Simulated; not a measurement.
# SrAl3: a trial structure relaxed, part 2 of 2

Where does this trial cell of SrAl3 go when cell and atoms are let free?

DFT PBE, scalar-relativistic, plane waves, PAW. The steps go on from the part before.

## Step 4: Full relaxation

The end of the coarse run is made exact in the group found at a tolerance of 0.06 Å and reduced to its primitive cell.

input.yaml reads:

```yaml
crystal:
  lattice:
    - [0.0, 3.5299368004, 3.5299368004]
    - [3.5299368004, 0.0, 3.5299368004]
    - [3.5299368004, 3.5299368004, 0.0]
  atoms:
    - { symbol: Sr, position: [0.0, 0.0, 0.0] }
    - { symbol: Al, position: [0.25, 0.25, 0.25] }
    - { symbol: Al, position: [0.75, 0.75, 0.75] }
    - { symbol: Al, position: [0.5, 0.5, 0.5] }
basis:
  ecutwfc: 420
kpoints:
  mp_grid: { grid: [12, 12, 12] }
hamiltonian:
  xc: pbe
scf:
  occupations: { method: gaussian, width: 0.1 }
output:
  forces: true
  stress: true
  eigenvalues: true
relax:
  adjacent_minimum: "off"
  f_tol: 0.01
  max_steps: 80
  cell: { stress_tol: 0.05 }
```

Run with:

```bash
> dft run input.yaml --threads 1 --pin off --max-ram 2560MiB --backend cpu --events-out ev --progress --plain --runs-dir out
```

The log of the run:

```text
Warning: RAYON_NUM_THREADS=1 ignored (pool sized by the plan → 1); use --threads N
Engine: dft, x86_64-unknown-linux-gnu
Pseudopotentials: kind: paw
Pseudopotential: Sr, paw, valence charge 10, recommended cutoff 420 eV (normal), Sr.paw
Pseudopotential: Al, paw, valence charge 3, recommended cutoff 420 eV (normal), Al.paw
Functional definition: PBE
  parameter kappa = 0.804
  parameter beta = 0.06672455060314922
  exchange = pbe_x(kappa = kappa, mu = beta*pi^2/3)
  correlation = pbe_c(beta = beta)
Crystal: 4 atoms, lattice volume = 87.969 Å³
Basis set: ecut = 420 eV, 1759 PW (Γ), exchange–correlation on 72×72×72 points (8 copies of the dense FFT grid, shifted against one another)
Bands: 14, of which v1, the nominal top of the filled ones, is band 10 counted from 1 (9 counted from 0)
Symmetry: 48 space group operations
Space group: Fm-3m (ITA 225), of the structure as read, at distance tolerance 4.4e-5 Å
k-points: 72 of 1728
Non-local potential: Sr, projectors of the file, l = 0: 3, l = 1: 2, l = 2: 2
Non-local potential: Al, projectors of the file, l = 0: 2, l = 1: 2, l = 2: 1
PAW form: soft (Blöchl's): semilocal exchange-correlation on the pseudo side does not see the compensation charge
PAW one-centre angular grid: Sr, 110 points (default); XC on 64 Gauss nodes
PAW one-centre angular grid: Al, 110 points (default); XC on 64 Gauss nodes
Initial density: superposition of atomic densities (neutral atoms: chi_scale 0, normalization atom), corrected by the library's trained network
Initial wavefunctions: pseudopotential atomic-orbital guess
Functional: x = pbe(κ = 0.804, μ = 0.2195149727645171), c = pbe(β = 0.06672455060314922)
SCF iter   1: F=—  HF=-5156.366976 eV  |F-HF|=—  |Δ(HF+E_count)|=         —  Δρ=1.16e-3  dr2=3.06e-3  ethr=1.77e-3  ⟨swp⟩=7.5  Hψ=7674  notcnv=0
preconditioner: auto → Kerker (q_TF=auto, 2.113 Å⁻¹)  [metal: Δε(μ)=0.057 eV  Ē_g=5.360 eV  σ=0.100 eV  W_gap=0.31  n_scr=14 (ndim 8)  ℏωp=13.1 eV  f_vac=0.000  D(μ)=1.58/eV (n_scr^D=14)]
SCF iter   2: F=—  HF=-5156.366845 eV  |F-HF|=—  |Δ(HF+E_count)|=   1.32e-4  Δρ=6.12e-4  dr2=7.33e-4  ethr=1.61e-5  ⟨swp⟩=2.2  Hψ=2181  notcnv=0  defer=5
SCF iter   3: F=—  HF=-5156.366740 eV  |F-HF|=—  |Δ(HF+E_count)|=   1.05e-4  Δρ=1.56e-4  dr2=5.76e-5  ethr=3.86e-6  ⟨swp⟩=2.2  Hψ=1332  notcnv=0  defer=5
SCF iter   4: F=—  HF=-5156.366712 eV  |F-HF|=—  |Δ(HF+E_count)|=   2.75e-5  Δρ=5.48e-5  dr2=3.98e-6  ethr=3.03e-7  ⟨swp⟩=2.1  Hψ=1330  notcnv=0  defer=5
iter 5 did not close the SCF: its close was put off for the readings that it lacked (scf_convergence_deferred on its scf_iter line)
SCF iter   5: F=-5156.366711 eV  HF=-5156.366711 eV  |F-HF|=5.66e-8  |Δ(HF+E_count)|=   1.37e-6  Δρ=8.13e-6  dr2=8.73e-8  ethr=2.09e-8  ⟨swp⟩=2.4  Hψ=1541  notcnv=0  defer=5
SCF iter   6: F=-5156.366711 eV  HF=-5156.366711 eV  |F-HF|=1.86e-10  |Δ(HF+E_count)|=   2.22e-8  Δρ=1.65e-6  dr2=1.23e-9  ethr=4.60e-10  ⟨swp⟩=5.5  Hψ=6297  notcnv=0
SCF 1 converged in 6 iterations: F = -5156.366711 eV  dr2 = 1.23e-9
relax step   1: F+E_penalty+E_count = -5156.36671074 eV  Δ(F+E_penalty+E_count) = +0.000e0 eV  max|allowed force component| = 1.041e-17 eV/Å  Δτ_max = 0.0000 Å  P = +1.013 GPa  Ω = 87.969 Å³  (6 SCF iters, dr2 threshold 1.00e-7 eV, accepted)
Crystal: 4 atoms, lattice volume = 90.111 Å³
Basis set: ecut = 420 eV, 1807 PW (Γ), exchange–correlation on 72×72×72 points (8 copies of the dense FFT grid, shifted against one another)
Initial density: handed on by an earlier stage of this run
Initial wavefunctions: those handed on with the density
iter 1 solved again at ethr=2.53e-6 eV; its pass at ethr=3.10e-3 eV (dr2=4.81e-4 eV) is discarded
SCF iter   1: F=—  HF=-5156.372950 eV  |F-HF|=—  |Δ(HF+E_count)|=         —  Δρ=6.21e-4  dr2=4.76e-4  ethr=2.53e-6  ⟨swp⟩=1.9  Hψ=7723  notcnv=0
preconditioner: auto → Kerker (q_TF=auto, 2.105 Å⁻¹)  [metal: Δε(μ)=0.049 eV  Ē_g=5.285 eV  σ=0.100 eV  W_gap=0.27  n_scr=14 (ndim 8)  ℏωp=13.0 eV  f_vac=0.000  D(μ)=1.60/eV (n_scr^D=14)]
SCF iter   2: F=—  HF=-5156.372813 eV  |F-HF|=—  |Δ(HF+E_count)|=   1.37e-4  Δρ=3.94e-4  dr2=2.06e-4  ethr=2.50e-6  ⟨swp⟩=1.0  Hψ=1008  notcnv=0
SCF iter   3: F=—  HF=-5156.372725 eV  |F-HF|=—  |Δ(HF+E_count)|=   8.72e-5  Δρ=4.51e-5  dr2=2.37e-6  ethr=1.09e-6  ⟨swp⟩=2.7  Hψ=1435  notcnv=0
SCF iter   4: F=-5156.372725 eV  HF=-5156.372725 eV  |F-HF|=1.38e-8  |Δ(HF+E_count)|=   8.09e-7  Δρ=5.13e-6  dr2=2.43e-8  ethr=2.11e-9  ⟨swp⟩=7.1  Hψ=5839  notcnv=0
SCF 2 converged in 4 iterations: F = -5156.372725 eV  dr2 = 2.43e-8
relax step   2: F+E_penalty+E_count = -5156.37272453 eV  Δ(F+E_penalty+E_count) = -6.014e-3 eV  max|allowed force component| = 1.966e-17 eV/Å  Δτ_max = 0.0000 Å  P = -0.035 GPa  Ω = 90.111 Å³  energy of the carried Pulay correction = -3.809e-4 eV  (4 SCF iters, dr2 threshold 4.00e-7 eV, accepted)
Initial wavefunctions: pseudopotential atomic-orbital guess (no wavefunctions were taken with the density)
iter 1 solved again at ethr=4.24e-7 eV; its pass at ethr=3.10e-3 eV (dr2=8.06e-5 eV) is discarded
SCF iter   1: F=—  HF=-5156.373140 eV  |F-HF|=—  |Δ(HF+E_count)|=         —  Δρ=1.59e-5  dr2=4.83e-8  ethr=4.24e-7  ⟨swp⟩=3.2  Hψ=10936  notcnv=0
eigensolver tolerance schedule: the retry pair's looser diagonalisation over-reported the residual by 1666.81 of it (diagonalisation noise at 0.30 of the residual, at the tolerance the schedule requests for it); recorded, not acted on — ethr = c·dr2/N_el stays at c = 1.0e-1
preconditioner: auto → Kerker (q_TF=auto, 2.105 Å⁻¹)  [metal: Δε(μ)=0.049 eV  Ē_g=5.282 eV  σ=0.100 eV  W_gap=0.27  n_scr=14 (ndim 8)  ℏωp=13.0 eV  f_vac=0.000  D(μ)=1.60/eV (n_scr^D=14)]
SCF iter   2: F=—  HF=-5156.373146 eV  |F-HF|=—  |Δ(HF+E_count)|=   5.50e-6  Δρ=8.31e-6  dr2=1.77e-8  ethr=2.54e-10  ⟨swp⟩=3.6  Hψ=2361  notcnv=0
SCF iter   3: F=—  HF=-5156.373146 eV  |F-HF|=—  |Δ(HF+E_count)|=   8.12e-8  Δρ=8.83e-7  dr2=4.62e-10  ethr=9.31e-11  ⟨swp⟩=2.0  Hψ=1422  notcnv=0
SCF iter   4: F=-5156.373146 eV  HF=-5156.373146 eV  |F-HF|=2.46e-11  |Δ(HF+E_count)|=  1.63e-10  Δρ=2.60e-7  dr2=3.32e-11  ethr=1.00e-12  ⟨swp⟩=5.0  Hψ=5588  notcnv=0
SCF 3 converged in 4 iterations: F = -5156.373146 eV  dr2 = 3.32e-11
relax step   3: F+E_penalty+E_count = -5156.37314598 eV  Δ(F+E_penalty+E_count) = -4.214e-4 eV  max|allowed force component| = 2.284e-17 eV/Å  Δτ_max = 0.0000 Å  P = -0.029 GPa  Ω = 90.111 Å³  stress off target by 2.92e-2 GPa  SCF on the basis re-selected at this cell (its energy is not comparable with the rows above)  (4 SCF iters)
basis re-selected at this cell: Δ(F+E_penalty+E_count) = -4.214e-4 eV, ΔP = +0.006 GPa vs the last step (what re-selecting the basis moved, of the pressure what is left beyond the Pulay correction that the steps carried, after the strain that the cell walked since its last selection, with what the two solves' SCF thresholds leave and, on support functions, any second-order correction that the steps lacked; it is no measure of the basis error at this ecutwfc). This SCF's stress stands 2.92e-2 GPa from its target on what of the cell is left free (relax.cell.stress_tol is 5.00e-2 GPa) and its largest allowed force component is 2.28e-17 eV/Å (relax.f_tol is 1.00e-2 eV/Å): within both
SCF converged after 4 iterations
Free energy (F): -5156.373146 eV
Harris-Foulkes:  -5156.373146 eV  (|F-HF|=2.46e-11)
Internal energy: -5156.365154 eV  (E = F + TS)
E sigma→0 (E₀):  -5156.369150 eV
Entropy (-TS):   -0.007992 eV (-1.998 meV/atom)
Fermi energy:    7.485996 eV
--- Per-component energies (eV) ---
  E_band       = -71.150112
  E_kinetic    = 309.243129
  E_local      = -705.340451  (includes V_loc(G=0)·N_el)
  E_nonlocal   = 233.689026
  E_hartree    = 194.194104
  E_xc         = -290.232556
  E_vxc        = -245.961981  (∫ρ·V_xc dr)
  E_paw        = -4096.287368  (= ΣΔE_a)
  E_vpaw       = -51.168019  (= ΣTr[D̂ρ^β])
  E_aug_tail   = -0.000007  (compensation charges beyond the density's cutoff)
  E_ewald      = -801.631029
  E_smearing   = -0.007992  (= −TS)
  E_closure    = -0.000000  (closes the sum)
  Σ components = -5156.373146   (vs F -5156.373146, Δ=0.00e0)
--- Forces (eV/Å), atoms counted from 1 ---
  atom   1  Sr    -0.00000000     0.00000000     0.00000000
  atom   2  Al     0.00000000    -0.00000000     0.00000000
  atom   3  Al     0.00000000     0.00000000    -0.00000000
  atom   4  Al     0.00000000    -0.00000000     0.00000000
  max |Σ_I F_I| component: 2.31e-17 eV/Å
--- Stress (GPa, compression-positive) ---
       -0.029170      -0.000000      -0.000000
       -0.000000      -0.029170       0.000000
       -0.000000      -0.000000      -0.029170
  P = ⅓ Tr σ = -0.0292 GPa (-0.292 kbar)
--- Band table (eV; the first three rows and the last of 72) ---
  k-point 0: bands = ["-27.7286", "-9.8870", "-9.8870", "-9.8870", "-1.1186", "5.8176", "5.8176", "5.8176", "5.9752", "7.5774", "7.5774", "7.5774", "8.1795", "8.8390"]
  k-point 1: bands = ["-27.7284", "-9.8934", "-9.8878", "-9.8878", "-1.0466", "5.0539", "5.8178", "5.8178", "6.5379", "7.2860", "7.4264", "7.4264", "8.8913", "9.1220"]
  k-point 2: bands = ["-27.7280", "-9.9107", "-9.8899", "-9.8899", "-0.8346", "4.2100", "5.7887", "5.7887", "6.2940", "7.2461", "7.2461", "7.8835", "9.6801", "9.6801"]
  k-point 71: bands = ["-27.7254", "-9.9459", "-9.9459", "-9.9187", "1.8614", "2.2917", "2.2917", "4.0870", "7.1583", "7.1583", "9.0649", "9.6024", "9.7885", "11.7326"]
--- Relaxed structure (2 steps of the walk, 2 accepted, 1 SCFs on fresh bases) ---
  F+E_penalty+E_count = -5156.37314598 eV   max|allowed force component| = 2.284e-17 eV/Å   (the final SCF, on the basis selected at the relaxed cell)
  cell:  # Å, volume = 90.1115 Å³
    - [4.060374588713673e-34, 3.5583614425525276, 3.5583614425525276]
    - [3.5583614425525276, -1.5445346474714759e-34, 3.5583614425525276]
    - [3.5583614425525276, 3.5583614425525276, -1.5286116098686772e-34]
  atoms:
    - { symbol: Sr, position: [-2.9098612668933088e-34, 4.387525191487567e-34, 1.5685970891846744e-34] }
    - { symbol: Al, position: [0.25, 0.25, 0.25] }
    - { symbol: Al, position: [0.75, 0.75, 0.75] }
    - { symbol: Al, position: [0.5, 0.5, 0.5] }
```

Run time: 16 s. Hardware: 1 thread of Intel Xeon at 2.80GHz (Skylake/Cascade Lake), shared host; peak memory 0.47 GiB.

Relaxation path:

```
step  energy from step 1 (eV/cell)  largest force component (eV/Å)  pressure (GPa)  volume (Å³)
   1                        0.0000                          0.0000            1.01        87.97
   2                       -0.0060                          0.0000           -0.04        90.11
   3                       -0.0064                          0.0000           -0.03        90.11
```

Step 1 is the start. Step 3 repeats the geometry before it on a plane-wave basis chosen anew for that cell, so its energy need not be comparable with the rows above.

Lengths and angles in the start's conventional setting:

|  | before | after | change |
| --- | --- | --- | --- |
| a (Å) | 7.060 | 7.117 | +0.8 % |
| b (Å) | 7.060 | 7.117 | +0.8 % |
| c (Å) | 7.060 | 7.117 | +0.8 % |
| volume (Å³/atom) | 21.99 | 22.53 | +2.4 % |
| shortest distance (Å) | 3.057 | 3.082 | +0.8 % |
| space group (0.01 Å) | Fm-3m | Fm-3m | same |

Forces and stress were held to the start's 48 operations: a distortion of lower symmetry was not tested.

## Step 5: A further run, with the input changed

input.yaml reads:

```yaml
crystal:
  lattice:
    - [0.0, 3.5583614426, 3.5583614426]
    - [3.5583614426, 0.0, 3.5583614426]
    - [3.5583614426, 3.5583614426, 0.0]
  atoms:
    - { symbol: Sr, position: [0.0, 0.0, 0.0] }
    - { symbol: Al, position: [0.25, 0.25, 0.25] }
    - { symbol: Al, position: [0.75, 0.75, 0.75] }
    - { symbol: Al, position: [0.5, 0.5, 0.5] }
basis:
  ecutwfc: 420
kpoints:
  mp_grid: { grid: [12, 12, 12] }
hamiltonian:
  xc: pbe
  pseudopotentials: { kind: nc }
scf:
  occupations: { method: gaussian, width: 0.1 }
  max_iter: 50
output:
  forces: true
  eigenvalues: true
  stress: true
magnetization:
  spin_polarized: true
  spin_orbit: true
```

Run with:

```bash
> dft run input.yaml --threads 1 --pin off --max-ram 2560MiB --backend cpu --events-out ev --progress --plain --runs-dir out
```

The log of the run:

```text
Error: 2 input errors — fix all and re-run
  1. inconsistent input (magnetization.spin_orbit, magnetization.noncollinear): true requires noncollinear: true — spin–orbit coupling acts on 2-spinor wavefunctions; set both flags
  2. inconsistent input (magnetization.spin_orbit, hamiltonian.pseudopotentials.kind): true requires a fully-relativistic hamiltonian.pseudopotentials.kind (nc_fr or paw_fr), or kind: all_electron without datasets and paw, which then solves Dirac's equation on LAPW. paw_fr resolves this project's PAW files (source: dft) by j as it reads them
```

Wall time 0.03 s (1 thread of Intel Xeon at 2.80GHz (Skylake/Cascade Lake), shared host); peak memory 0.043 GiB.

## Step 6: What went wrong

The run ended at the input check. Its message: «2 input errors — fix all and re-run 1. inconsistent input (magnetization.spin_orbit, magnetization.noncollinear): true requires noncollinear: true — spin–orbit coupling acts on 2-spinor wavefunctions; set both flags»

In the input, magnetization.spin_orbit is true. The potentials chosen hold no spin-orbit term, or the run isn't non-collinear.

What to do: delete magnetization.spin_orbit (the default then holds).

## Step 7: What came out

The summary covers parts 1 to 2. Changes of volume or cell count from the first structure of part 1.

| quantity | value |
| --- | --- |
| symmetry at the end (tolerance 0.05 Å) | space group Fm-3m (No. 225) |
| conventional cell | a = 7.117 Å, b = 7.117 Å, c = 7.117 Å, α = 90.00°, β = 90.00°, γ = 90.00° |
| volume | 22.53 Å³/atom |
| energy over the elements | +0.09 eV/atom |
| gap on the mesh | none (metal) |

**Reading.** The space group Fm-3m (No. 225) is kept, and the volume per atom grows by 23.8 % from the first guess. The formation energy is positive, so the separate elements lie lower. No finished test with a distortion of lower symmetry is shown, so the end may be a saddle point.
